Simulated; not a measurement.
# TiMoC2: properties of a relaxed candidate, part 2 of 3

The task, for TiMoC2: see whether it has a gap, which orbitals make up the states near it and how charge is shared, tighten the relaxation, compute its phonons and get its elastic tensor.

DFT PBE, scalar-relativistic, plane waves, PAW.

## Step 3: Tight relaxation for the response runs, on the response runs' mesh and smearing

The input, input.yaml:

```yaml
crystal:
  lattice:
    - [1.5284690446, 0.882462016, 5.049414455]
    - [-1.5284690446, 0.882462016, 5.049414455]
    - [0.0, -1.764924027, 5.0494144559]
  atoms:
    - { symbol: Ti, position: [0.0, 0.0, 0.0] }
    - { symbol: Mo, position: [0.5, 0.5, 0.5] }
    - { symbol: C, position: [0.7488424203, 0.7488424203, 0.7488424203] }
    - { symbol: C, position: [0.2511575797, 0.2511575797, 0.2511575797] }
basis:
  ecutwfc: 420
kpoints:
  mp_grid: { grid: [18, 18, 18] }
hamiltonian:
  xc: pbe
scf:
  occupations: { method: fermi_dirac, width: 0.15 }
output:
  forces: true
  stress: true
  eigenvalues: true
relax:
  adjacent_minimum: "off"
  f_tol: 0.001
  max_steps: 60
  cell: { stress_tol: 0.01 }
```

Started as:

```bash
$ dft run input.yaml --threads 1 --pin off --max-ram 2560MiB --backend cpu --events-out ev --progress --plain --runs-dir out
```

The program printed:

```text
Warning: RAYON_NUM_THREADS=1 ignored (pool sized by the plan → 1); use --threads N
basis.fft_grid_basis auto: the FFT boxes are laid along the combinations [[1, 0, -1], [0, 1, -1], [0, 0, 1]] of the cell's own vectors, 3.057, 3.057 and 5.349 Å long. The dense box has 24×24×36 points. Along the cell's own vectors, as sized, it would have 36×36×36, 2.25 times as many. Of the 12 symmetry operations that the crystal satisfies within crystal.symmetry.tolerance (time reversal apart; of a slab, those that keep its plane) the dense box along the cell's own vectors carries 12, and the one as laid loses 8 of those. basis.fft_grid_basis: typed keeps the cell's own vectors: state it where this run's energies or levels are differenced outside the engine with another run's, or held beside a run that keeps those vectors.
band count auto-derived: 22 (N_el = 34.0; filled up to band 17; 21 by the electrons, moments and atoms)
Engine: dft, x86_64-unknown-linux-gnu
Pseudopotentials: kind: paw
Pseudopotential: Ti, paw, valence charge 12, recommended cutoff 420 eV (normal), Ti.paw
Pseudopotential: Mo, paw, valence charge 14, recommended cutoff 420 eV (normal), Mo.paw
Pseudopotential: C, paw, valence charge 4, recommended cutoff 420 eV (normal), C.paw
Functional definition: PBE
  parameter kappa = 0.804
  parameter beta = 0.06672455060314922
  exchange = pbe_x(kappa = kappa, mu = beta*pi^2/3)
  correlation = pbe_c(beta = beta)
Crystal: 4 atoms, lattice volume = 40.864 Å³
Basis set: ecut = 420 eV, 803 PW (Γ), FFT grids on a1−a3, a2−a3, a3, exchange–correlation on 48×48×72 points (8 copies of the dense FFT grid, shifted against one another)
Bands: 22, of which v1, the nominal top of the filled ones, is band 17 counted from 1 (16 counted from 0)
Symmetry: 12 space group operations
Space group: R-3m (ITA 166), of the structure as read, at distance tolerance 3.4e-5 Å
k-points: 580 of 5832
Non-local potential: Ti, projectors of the file, l = 0: 3, l = 1: 2, l = 2: 3, l = 3: 1
Non-local potential: Mo, projectors of the file, l = 0: 3, l = 1: 2, l = 2: 2, l = 3: 1
Non-local potential: C, projectors of the file, l = 0: 2, l = 1: 2, l = 2: 1
PAW form: soft (Blöchl's): semilocal exchange-correlation on the pseudo side does not see the compensation charge
PAW one-centre angular grid: Ti, 590 points (default); XC on 64 Gauss nodes
PAW one-centre angular grid: Mo, 590 points (default); XC on 64 Gauss nodes
PAW one-centre angular grid: C, 110 points (default); XC on 64 Gauss nodes
Initial density: superposition of atomic densities (neutral atoms: chi_scale 0, normalization atom), corrected by the library's trained network
Initial wavefunctions: pseudopotential atomic-orbital guess
Functional: x = pbe(κ = 0.804, μ = 0.2195149727645171), c = pbe(β = 0.06672455060314922)
SCF iter   1: F=—  HF=-7959.375171 eV  |F-HF|=—  |Δ(HF+E_count)|=         —  Δρ=7.90e-3  dr2=3.75e-2  ethr=1.77e-3  ⟨swp⟩=5.0  Hψ=51904  notcnv=0
preconditioner: auto → Kerker (q_TF=auto, 2.646 Å⁻¹)  [metal: Δε(μ)=0.002 eV  Ē_g=7.328 eV  σ=0.150 eV  W_gap=0.00  n_scr=16 (ndim 8)  ℏωp=24.6 eV  f_vac=0.000  D(μ)=1.37/eV (n_scr^D=8)]
SCF iter   2: F=—  HF=-7959.372089 eV  |F-HF|=—  |Δ(HF+E_count)|=   3.08e-3  Δρ=3.85e-3  dr2=9.45e-3  ethr=1.10e-4  ⟨swp⟩=1.0  Hψ=17400  notcnv=0
SCF iter   3: F=—  HF=-7959.371063 eV  |F-HF|=—  |Δ(HF+E_count)|=   1.03e-3  Δρ=4.59e-4  dr2=5.03e-5  ethr=2.78e-5  ⟨swp⟩=2.1  Hψ=14963  notcnv=0
SCF iter   4: F=—  HF=-7959.371046 eV  |F-HF|=—  |Δ(HF+E_count)|=   1.79e-5  Δρ=1.07e-4  dr2=5.74e-6  ethr=1.48e-7  ⟨swp⟩=2.2  Hψ=21229  notcnv=0
SCF iter   5: F=—  HF=-7959.371045 eV  |F-HF|=—  |Δ(HF+E_count)|=   2.24e-7  Δρ=2.44e-5  dr2=1.69e-7  ethr=1.69e-8  ⟨swp⟩=2.3  Hψ=18012  notcnv=0
SCF iter   6: F=-7959.371045 eV  HF=-7959.371045 eV  |F-HF|=6.11e-10  |Δ(HF+E_count)|=   3.35e-8  Δρ=5.02e-6  dr2=8.37e-9  ethr=2.94e-10  ⟨swp⟩=5.1  Hψ=49280  notcnv=0
SCF 1 converged in 6 iterations: F = -7959.371045 eV  dr2 = 8.37e-9
relax step   1: F+E_penalty+E_count = -7959.37104533 eV  Δ(F+E_penalty+E_count) = +0.000e0 eV  max|allowed force component| = 1.774e-2 eV/Å  Δτ_max = 0.0000 Å  P = +0.217 GPa  Ω = 40.864 Å³  (6 SCF iters, dr2 threshold 1.00e-7 eV, accepted)
Crystal: 4 atoms, lattice volume = 40.897 Å³
Initial density: handed on by an earlier stage of this run
Initial wavefunctions: those handed on with the density
iter 1 solved again at ethr=1.09e-7 eV; its pass at ethr=3.10e-3 eV (dr2=3.70e-5 eV) is discarded
SCF iter   1: F=—  HF=-7959.371014 eV  |F-HF|=—  |Δ(HF+E_count)|=         —  Δρ=2.91e-4  dr2=3.21e-5  ethr=1.09e-7  ⟨swp⟩=2.7  Hψ=70690  notcnv=0
preconditioner: auto → Kerker (q_TF=auto, 2.646 Å⁻¹)  [metal: Δε(μ)=0.014 eV  Ē_g=7.300 eV  σ=0.150 eV  W_gap=0.02  n_scr=16 (ndim 8)  ℏωp=24.6 eV  f_vac=0.000  D(μ)=1.41/eV (n_scr^D=10)]
SCF iter   2: F=—  HF=-7959.370990 eV  |F-HF|=—  |Δ(HF+E_count)|=   2.42e-5  Δρ=1.43e-4  dr2=7.30e-6  ethr=9.45e-8  ⟨swp⟩=2.1  Hψ=15020  notcnv=0
SCF iter   3: F=—  HF=-7959.370988 eV  |F-HF|=—  |Δ(HF+E_count)|=   1.90e-6  Δρ=2.81e-5  dr2=4.25e-7  ethr=2.15e-8  ⟨swp⟩=2.2  Hψ=16196  notcnv=0
iter 4 did not close the SCF: its close was put off for the readings that it lacked (scf_convergence_deferred on its scf_iter line)
SCF iter   4: F=-7959.370988 eV  HF=-7959.370988 eV  |F-HF|=1.66e-8  |Δ(HF+E_count)|=   1.17e-7  Δρ=6.92e-6  dr2=2.56e-8  ethr=1.25e-9  ⟨swp⟩=2.0  Hψ=16486  notcnv=0
iter 5 did not close the SCF: its close was put off for the readings that it lacked (scf_convergence_deferred on its scf_iter line)
SCF iter   5: F=-7959.370988 eV  HF=-7959.370988 eV  |F-HF|=1.56e-10  |Δ(HF+E_count)|=   4.44e-9  Δρ=1.61e-6  dr2=8.37e-10  ethr=7.53e-11  ⟨swp⟩=2.5  Hψ=19508  notcnv=0
SCF iter   6: F=-7959.370988 eV  HF=-7959.370988 eV  |F-HF|=2.18e-11  |Δ(HF+E_count)|=  2.73e-11  Δρ=3.32e-7  dr2=5.75e-11  ethr=2.46e-12  ⟨swp⟩=1.0  Hψ=36361  notcnv=0
SCF 2 converged in 6 iterations: F = -7959.370988 eV  dr2 = 5.75e-11
relax step   2: F+E_penalty+E_count = -7959.37098826 eV  Δ(F+E_penalty+E_count) = +5.707e-5 eV  max|allowed force component| = 7.621e-3 eV/Å  Δτ_max = 0.0007 Å  P = -0.011 GPa  Ω = 40.897 Å³  energy of the carried Pulay correction = -5.704e-5 eV  (6 SCF iters, dr2 threshold 3.15e-7 eV, rejected (line search))
Crystal: 4 atoms, lattice volume = 40.895 Å³
iter 1 solved again at ethr=8.91e-8 eV; its pass at ethr=3.10e-3 eV (dr2=3.03e-5 eV) is discarded
SCF iter   1: F=—  HF=-7959.371091 eV  |F-HF|=—  |Δ(HF+E_count)|=         —  Δρ=1.82e-4  dr2=2.91e-5  ethr=8.91e-8  ⟨swp⟩=2.1  Hψ=69942  notcnv=0
preconditioner: auto → Kerker (q_TF=auto, 2.646 Å⁻¹)  [metal: Δε(μ)=0.014 eV  Ē_g=7.302 eV  σ=0.150 eV  W_gap=0.02  n_scr=16 (ndim 8)  ℏωp=24.6 eV  f_vac=0.000  D(μ)=1.40/eV (n_scr^D=10)]
SCF iter   2: F=—  HF=-7959.371073 eV  |F-HF|=—  |Δ(HF+E_count)|=   1.85e-5  Δρ=8.85e-5  dr2=7.36e-6  ethr=8.55e-8  ⟨swp⟩=1.0  Hψ=12786  notcnv=0
SCF iter   3: F=—  HF=-7959.371071 eV  |F-HF|=—  |Δ(HF+E_count)|=   2.01e-6  Δρ=1.60e-5  dr2=3.04e-7  ethr=2.16e-8  ⟨swp⟩=1.1  Hψ=12848  notcnv=0
SCF iter   4: F=—  HF=-7959.371070 eV  |F-HF|=—  |Δ(HF+E_count)|=   1.05e-6  Δρ=4.72e-6  dr2=1.31e-8  ethr=8.94e-10  ⟨swp⟩=1.3  Hψ=12975  notcnv=0
SCF iter   5: F=—  HF=-7959.371070 eV  |F-HF|=—  |Δ(HF+E_count)|=   3.14e-9  Δρ=1.85e-6  dr2=1.39e-9  ethr=3.84e-11  ⟨swp⟩=2.0  Hψ=19723  notcnv=0
SCF iter   6: F=—  HF=-7959.371070 eV  |F-HF|=—  |Δ(HF+E_count)|=  2.78e-10  Δρ=4.54e-7  dr2=7.00e-11  ethr=4.09e-12  ⟨swp⟩=2.1  Hψ=17496  notcnv=0
SCF iter   7: F=—  HF=-7959.371070 eV  |F-HF|=—  |Δ(HF+E_count)|=  1.09e-11  Δρ=8.81e-8  dr2=6.72e-12  ethr=1.00e-12  ⟨swp⟩=1.0  Hψ=12776  notcnv=0
SCF iter   8: F=-7959.371070 eV  HF=-7959.371070 eV  |F-HF|=9.09e-13  |Δ(HF+E_count)|=    0.00e0  Δρ=2.45e-8  dr2=3.20e-13  ethr=1.00e-12  ⟨swp⟩=5.0  Hψ=46657  notcnv=0
SCF 3 converged in 8 iterations: F = -7959.371070 eV  dr2 = 3.20e-13
relax step   3: F+E_penalty+E_count = -7959.37106972 eV  Δ(F+E_penalty+E_count) = -2.439e-5 eV  max|allowed force component| = 5.338e-3 eV/Å  Δτ_max = 0.0007 Å  P = +0.008 GPa  Ω = 40.895 Å³  energy of the carried Pulay correction = -5.324e-5 eV  (8 SCF iters, accepted)
iter 1 solved again at ethr=5.59e-9 eV; its pass at ethr=3.10e-3 eV (dr2=1.90e-6 eV) is discarded
SCF iter   1: F=—  HF=-7959.371085 eV  |F-HF|=—  |Δ(HF+E_count)|=         —  Δρ=3.68e-5  dr2=1.87e-6  ethr=5.59e-9  ⟨swp⟩=1.0  Hψ=59110  notcnv=0
preconditioner: auto → Kerker (q_TF=auto, 2.646 Å⁻¹)  [metal: Δε(μ)=0.014 eV  Ē_g=7.301 eV  σ=0.150 eV  W_gap=0.02  n_scr=16 (ndim 8)  ℏωp=24.6 eV  f_vac=0.000  D(μ)=1.41/eV (n_scr^D=10)]
SCF iter   2: F=—  HF=-7959.371066 eV  |F-HF|=—  |Δ(HF+E_count)|=   1.86e-5  Δρ=2.00e-5  dr2=6.23e-7  ethr=5.49e-9  ⟨swp⟩=1.0  Hψ=12762  notcnv=0
SCF iter   3: F=—  HF=-7959.371066 eV  |F-HF|=—  |Δ(HF+E_count)|=   8.32e-8  Δρ=2.74e-6  dr2=9.52e-9  ethr=1.83e-9  ⟨swp⟩=1.5  Hψ=13510  notcnv=0
iter 4 did not close the SCF: its close was put off for the readings that it lacked (scf_convergence_deferred on its scf_iter line)
SCF iter   4: F=-7959.371066 eV  HF=-7959.371066 eV  |F-HF|=2.57e-10  |Δ(HF+E_count)|=   2.62e-9  Δρ=7.76e-7  dr2=4.07e-10  ethr=2.80e-11  ⟨swp⟩=2.0  Hψ=16852  notcnv=0
iter 5 did not close the SCF: its close was put off for the readings that it lacked (scf_convergence_deferred on its scf_iter line)
SCF iter   5: F=-7959.371066 eV  HF=-7959.371066 eV  |F-HF|=1.36e-11  |Δ(HF+E_count)|=  1.01e-10  Δρ=2.26e-7  dr2=2.22e-11  ethr=1.20e-12  ⟨swp⟩=2.1  Hψ=17230  notcnv=0
SCF iter   6: F=-7959.371066 eV  HF=-7959.371066 eV  |F-HF|=0.00e0  |Δ(HF+E_count)|=  4.55e-12  Δρ=6.94e-8  dr2=1.79e-12  ethr=1.00e-12  ⟨swp⟩=2.0  Hψ=33759  notcnv=0
SCF 4 converged in 6 iterations: F = -7959.371066 eV  dr2 = 1.79e-12
relax step   4: F+E_penalty+E_count = -7959.37106617 eV  Δ(F+E_penalty+E_count) = +3.554e-6 eV  max|allowed force component| = 1.973e-3 eV/Å  Δτ_max = 0.0002 Å  P = -0.008 GPa  Ω = 40.897 Å³  energy of the carried Pulay correction = -5.807e-5 eV  (6 SCF iters, dr2 threshold 1.78e-9 eV, accepted)
iter 1 solved again at ethr=3.58e-10 eV; its pass at ethr=3.10e-3 eV (dr2=1.22e-7 eV) is discarded
SCF iter   1: F=—  HF=-7959.371086 eV  |F-HF|=—  |Δ(HF+E_count)|=         —  Δρ=1.31e-5  dr2=1.11e-7  ethr=3.58e-10  ⟨swp⟩=2.0  Hψ=64681  notcnv=0
SCF iter   2: F=—  HF=-7959.371068 eV  |F-HF|=—  |Δ(HF+E_count)|=   1.84e-5  Δρ=6.53e-6  dr2=3.23e-8  ethr=3.26e-10  ⟨swp⟩=1.4  Hψ=13884  notcnv=0
SCF iter   3: F=—  HF=-7959.371068 eV  |F-HF|=—  |Δ(HF+E_count)|=   6.54e-9  Δρ=9.88e-7  dr2=1.23e-9  ethr=9.49e-11  ⟨swp⟩=2.2  Hψ=16650  notcnv=0
iter 4 did not close the SCF: its close was put off for the readings that it lacked (scf_convergence_deferred on its scf_iter line)
SCF iter   4: F=-7959.371068 eV  HF=-7959.371068 eV  |F-HF|=4.09e-11  |Δ(HF+E_count)|=  2.07e-10  Δρ=3.00e-7  dr2=5.43e-11  ethr=3.62e-12  ⟨swp⟩=2.1  Hψ=15846  notcnv=0
iter 5 did not close the SCF: its close was put off for the readings that it lacked (scf_convergence_deferred on its scf_iter line)
SCF iter   5: F=-7959.371068 eV  HF=-7959.371068 eV  |F-HF|=9.09e-13  |Δ(HF+E_count)|=  1.46e-11  Δρ=6.62e-8  dr2=3.23e-12  ethr=1.00e-12  ⟨swp⟩=1.0  Hψ=12760  notcnv=0
iter 6 did not close the SCF: its close was put off for the readings that it lacked (scf_convergence_deferred on its scf_iter line)
SCF iter   6: F=-7959.371068 eV  HF=-7959.371068 eV  |F-HF|=0.00e0  |Δ(HF+E_count)|=    0.00e0  Δρ=1.93e-8  dr2=1.84e-13  ethr=1.00e-12  ⟨swp⟩=1.0  Hψ=12760  notcnv=0
iter 7 did not close the SCF: its close was put off for the readings that it lacked (scf_convergence_deferred on its scf_iter line)
SCF iter   7: F=-7959.371068 eV  HF=-7959.371068 eV  |F-HF|=0.00e0  |Δ(HF+E_count)|=  1.82e-12  Δρ=5.32e-9  dr2=1.72e-14  ethr=1.00e-12  ⟨swp⟩=1.0  Hψ=12760  notcnv=0
SCF iter   8: F=-7959.371068 eV  HF=-7959.371068 eV  |F-HF|=3.64e-12  |Δ(HF+E_count)|=  1.82e-12  Δρ=1.78e-9  dr2=1.36e-15  ethr=1.00e-12  ⟨swp⟩=1.1  Hψ=27931  notcnv=0
SCF 5 converged in 8 iterations: F = -7959.371068 eV  dr2 = 1.36e-15
relax step   5: F+E_penalty+E_count = -7959.37106768 eV  Δ(F+E_penalty+E_count) = -1.512e-6 eV  max|allowed force component| = 1.282e-5 eV/Å  Δτ_max = 0.0001 Å  P = -0.000 GPa  Ω = 40.897 Å³  energy of the carried Pulay correction = -5.675e-5 eV  (8 SCF iters, dr2 threshold 2.52e-10 eV, accepted)
Initial wavefunctions: pseudopotential atomic-orbital guess (no wavefunctions were taken with the density)
iter 1 solved again at ethr=4.92e-8 eV; its pass at ethr=3.10e-3 eV (dr2=1.67e-5 eV) is discarded
SCF iter   1: F=—  HF=-7959.371136 eV  |F-HF|=—  |Δ(HF+E_count)|=         —  Δρ=4.33e-6  dr2=1.02e-9  ethr=4.92e-8  ⟨swp⟩=3.0  Hψ=85367  notcnv=0
eigensolver tolerance schedule: the retry pair's looser diagonalisation over-reported the residual by 16490.06 of it (diagonalisation noise at 0.35 of the residual, at the tolerance the schedule requests for it); recorded, not acted on — ethr = c·dr2/N_el stays at c = 1.0e-1
SCF iter   2: F=—  HF=-7959.371118 eV  |F-HF|=—  |Δ(HF+E_count)|=   1.85e-5  Δρ=2.36e-6  dr2=3.98e-10  ethr=2.99e-12  ⟨swp⟩=3.5  Hψ=31132  notcnv=0
SCF iter   3: F=—  HF=-7959.371118 eV  |F-HF|=—  |Δ(HF+E_count)|=  8.77e-10  Δρ=5.08e-7  dr2=3.00e-11  ethr=1.17e-12  ⟨swp⟩=2.0  Hψ=17975  notcnv=0
SCF iter   4: F=—  HF=-7959.371118 eV  |F-HF|=—  |Δ(HF+E_count)|=  3.27e-11  Δρ=1.57e-7  dr2=6.96e-12  ethr=1.00e-12  ⟨swp⟩=1.0  Hψ=12760  notcnv=0
iter 5 did not close the SCF: its close was put off for the readings that it lacked (scf_convergence_deferred on its scf_iter line)
SCF iter   5: F=-7959.371118 eV  HF=-7959.371118 eV  |F-HF|=3.64e-12  |Δ(HF+E_count)|=    0.00e0  Δρ=3.46e-8  dr2=3.09e-13  ethr=1.00e-12  ⟨swp⟩=1.0  Hψ=12760  notcnv=0
iter 6 did not close the SCF: its close was put off for the readings that it lacked (scf_convergence_deferred on its scf_iter line)
SCF iter   6: F=-7959.371118 eV  HF=-7959.371118 eV  |F-HF|=2.73e-12  |Δ(HF+E_count)|=  9.09e-13  Δρ=1.30e-8  dr2=5.63e-14  ethr=1.00e-12  ⟨swp⟩=1.0  Hψ=12760  notcnv=0
iter 7 did not close the SCF: its close was put off for the readings that it lacked (scf_convergence_deferred on its scf_iter line)
SCF iter   7: F=-7959.371118 eV  HF=-7959.371118 eV  |F-HF|=0.00e0  |Δ(HF+E_count)|=  9.09e-13  Δρ=6.10e-9  dr2=1.02e-14  ethr=1.00e-12  ⟨swp⟩=1.0  Hψ=12760  notcnv=0
iter 8 did not close the SCF: its close was put off for the readings that it lacked (scf_convergence_deferred on its scf_iter line)
SCF iter   8: F=-7959.371118 eV  HF=-7959.371118 eV  |F-HF|=2.73e-12  |Δ(HF+E_count)|=  1.82e-12  Δρ=2.52e-9  dr2=2.41e-15  ethr=1.00e-12  ⟨swp⟩=1.0  Hψ=12760  notcnv=0
SCF iter   9: F=-7959.371118 eV  HF=-7959.371118 eV  |F-HF|=1.82e-12  |Δ(HF+E_count)|=    0.00e0  Δρ=8.75e-10  dr2=2.60e-16  ethr=1.00e-12  ⟨swp⟩=1.8  Hψ=29032  notcnv=0
SCF 6 converged in 9 iterations: F = -7959.371118 eV  dr2 = 2.60e-16
relax step   6: F+E_penalty+E_count = -7959.37111789 eV  Δ(F+E_penalty+E_count) = -5.021e-5 eV  max|allowed force component| = 1.730e-5 eV/Å  Δτ_max = 0.0000 Å  P = +0.001 GPa  Ω = 40.897 Å³  stress off target by 2.28e-3 GPa  SCF on the basis re-selected at this cell (its energy is not comparable with the rows above)  (9 SCF iters)
basis re-selected at this cell: Δ(F+E_penalty+E_count) = -5.021e-5 eV, ΔP = +0.002 GPa vs the last step (what re-selecting the basis moved, of the pressure what is left beyond the Pulay correction that the steps carried, after the strain that the cell walked since its last selection, with what the two solves' SCF thresholds leave and, on support functions, any second-order correction that the steps lacked; it is no measure of the basis error at this ecutwfc). This SCF's stress stands 2.28e-3 GPa from its target on what of the cell is left free (relax.cell.stress_tol is 1.00e-2 GPa) and its largest allowed force component is 1.73e-5 eV/Å (relax.f_tol is 1.00e-3 eV/Å): within both
SCF converged after 9 iterations
Free energy (F): -7959.371118 eV
Harris-Foulkes:  -7959.371118 eV  (|F-HF|=1.82e-12)
Internal energy: -7959.264494 eV  (E = F + TS)
E sigma→0 (E₀):  -7959.317806 eV
Entropy (-TS):   -0.106624 eV (-26.656 meV/atom)
Fermi energy:    17.891014 eV
--- Per-component energies (eV) ---
  E_band       = -146.242152
  E_kinetic    = 892.913192
  E_local      = -1621.686502  (includes V_loc(G=0)·N_el)
  E_nonlocal   = 200.083828
  E_hartree    = 590.555332
  E_xc         = -379.954519
  E_vxc        = -474.080164  (∫ρ·V_xc dr)
  E_paw        = -4444.827625  (= ΣΔE_a)
  E_vpaw       = -324.583374  (= ΣTr[D̂ρ^β])
  E_aug_tail   = 0.000204  (compensation charges beyond the density's cutoff)
  E_ewald      = -3196.348404
  E_smearing   = -0.106624  (= −TS)
  E_closure    = 0.000000  (closes the sum)
  Σ components = -7959.371118   (vs F -7959.371118, Δ=0.00e0)
--- Forces (eV/Å), atoms counted from 1 ---
  atom   1  Ti    -0.00000000     0.00000000     0.00000000
  atom   2  Mo     0.00000000     0.00000000     0.00000000
  atom   3  C     -0.00000000     0.00000000     0.00001730
  atom   4  C      0.00000000    -0.00000000    -0.00001730
  max |Σ_I F_I| component: 2.31e-18 eV/Å
--- Stress (GPa, compression-positive) ---
        0.002280       0.000000       0.000000
        0.000000       0.002280      -0.000000
        0.000000      -0.000000      -0.000914
  P = ⅓ Tr σ = 0.0012 GPa (0.012 kbar)
--- Band table (eV; the first three rows and the last of 580) ---
  k-point 0: bands = ["-44.0087", "-39.3732", "-18.1334", "-17.8809", "-17.8809", "-15.7240", "-15.4452", "-15.4452", "4.2317", "7.8968", "10.3773", "13.0064", "13.0064", "16.5816", "16.5816", "16.6731", "18.1317", "18.1317", "18.1581", "18.2500", "18.2500", "19.6502"]
  k-point 1: bands = ["-44.0068", "-39.3717", "-18.1294", "-17.8982", "-17.8848", "-15.7230", "-15.4571", "-15.4478", "4.3013", "7.8382", "10.4634", "13.0292", "13.0478", "16.3831", "16.4649", "16.6558", "17.0724", "17.8738", "18.3592", "18.7065", "19.2882", "19.6332"]
  k-point 2: bands = ["-44.0013", "-39.3674", "-18.1179", "-17.9476", "-17.8960", "-15.7201", "-15.4914", "-15.4554", "4.5044", "7.6866", "10.7006", "13.0807", "13.1655", "15.7364", "16.1626", "16.1903", "16.7087", "17.8189", "18.6738", "19.2391", "19.5063", "19.6983"]
  k-point 579: bands = ["-44.0085", "-39.3737", "-18.1034", "-17.8807", "-17.8807", "-15.7665", "-15.4456", "-15.4456", "5.3935", "5.8334", "12.8976", "13.6805", "13.6805", "13.9469", "15.1725", "15.1725", "17.2463", "17.2463", "18.8239", "18.8239", "19.2745", "19.4503"]
--- Relaxed structure (5 steps of the walk, 4 accepted, 1 SCFs on fresh bases) ---
  F+E_penalty+E_count = -7959.37111789 eV   max|allowed force component| = 1.730e-5 eV/Å   (the final SCF, on the basis selected at the relaxed cell)
  cell:  # Å, volume = 40.8967 Å³
    - [1.5294540327152608, 0.8830306991921011, 5.046903485993255]
    - [-1.5294540327152608, 0.8830306991921011, 5.046903485993255]
    - [3.310436244239608e-33, -1.7660613933118428, 5.046903486880739]
  atoms:
    - { symbol: Ti, position: [4.920629902884628e-21, 4.920629902884642e-21, 4.920629917927402e-21] }
    - { symbol: Mo, position: [0.5, 0.5, 0.4999999999999999] }
    - { symbol: C, position: [0.7489055656844567, 0.7489055656844567, 0.7489055656844564] }
    - { symbol: C, position: [0.2510944343155435, 0.2510944343155435, 0.2510944343155434] }
```

Wall time 6.5 min (1 thread of Intel Xeon at 2.50GHz (Skylake/Cascade Lake), shared host); peak memory 0.75 GiB.

The steps of the relaxation:

```csv
step,energy from step 1 (eV/cell),largest force component (eV/Å),pressure (GPa),volume (Å³)
1,0.0000,0.0177,0.22,40.86
2,0.0001,0.0076,-0.01,40.90
3,0.0000,0.0053,0.01,40.89
4,0.0000,0.0020,-0.01,40.90
5,0.0000,0.0000,0.00,40.90
6,-0.0001,0.0000,0.00,40.90
```

Step 1 is the start. Step 6 repeats the geometry before it on a plane-wave basis chosen anew for that cell, so its energy need not be comparable with the rows above. Step 2 was tried and not accepted.

Lengths and angles in the start's conventional setting:

|  | before | after | change |
| --- | --- | --- | --- |
| a (Å) | 3.057 | 3.059 | +0.1 % |
| b (Å) | 3.057 | 3.059 | +0.1 % |
| c (Å) | 15.148 | 15.141 | 0.0 % |
| volume (Å³/atom) | 10.22 | 10.22 | +0.1 % |
| shortest distance (Å) | 2.160 | 2.161 | +0.1 % |
| space group (0.01 Å) | R-3m | R-3m | same |

The run keeps the 12 symmetry operations of the start, so it could not have lowered the symmetry.

(Continued in part 3 of 3.)
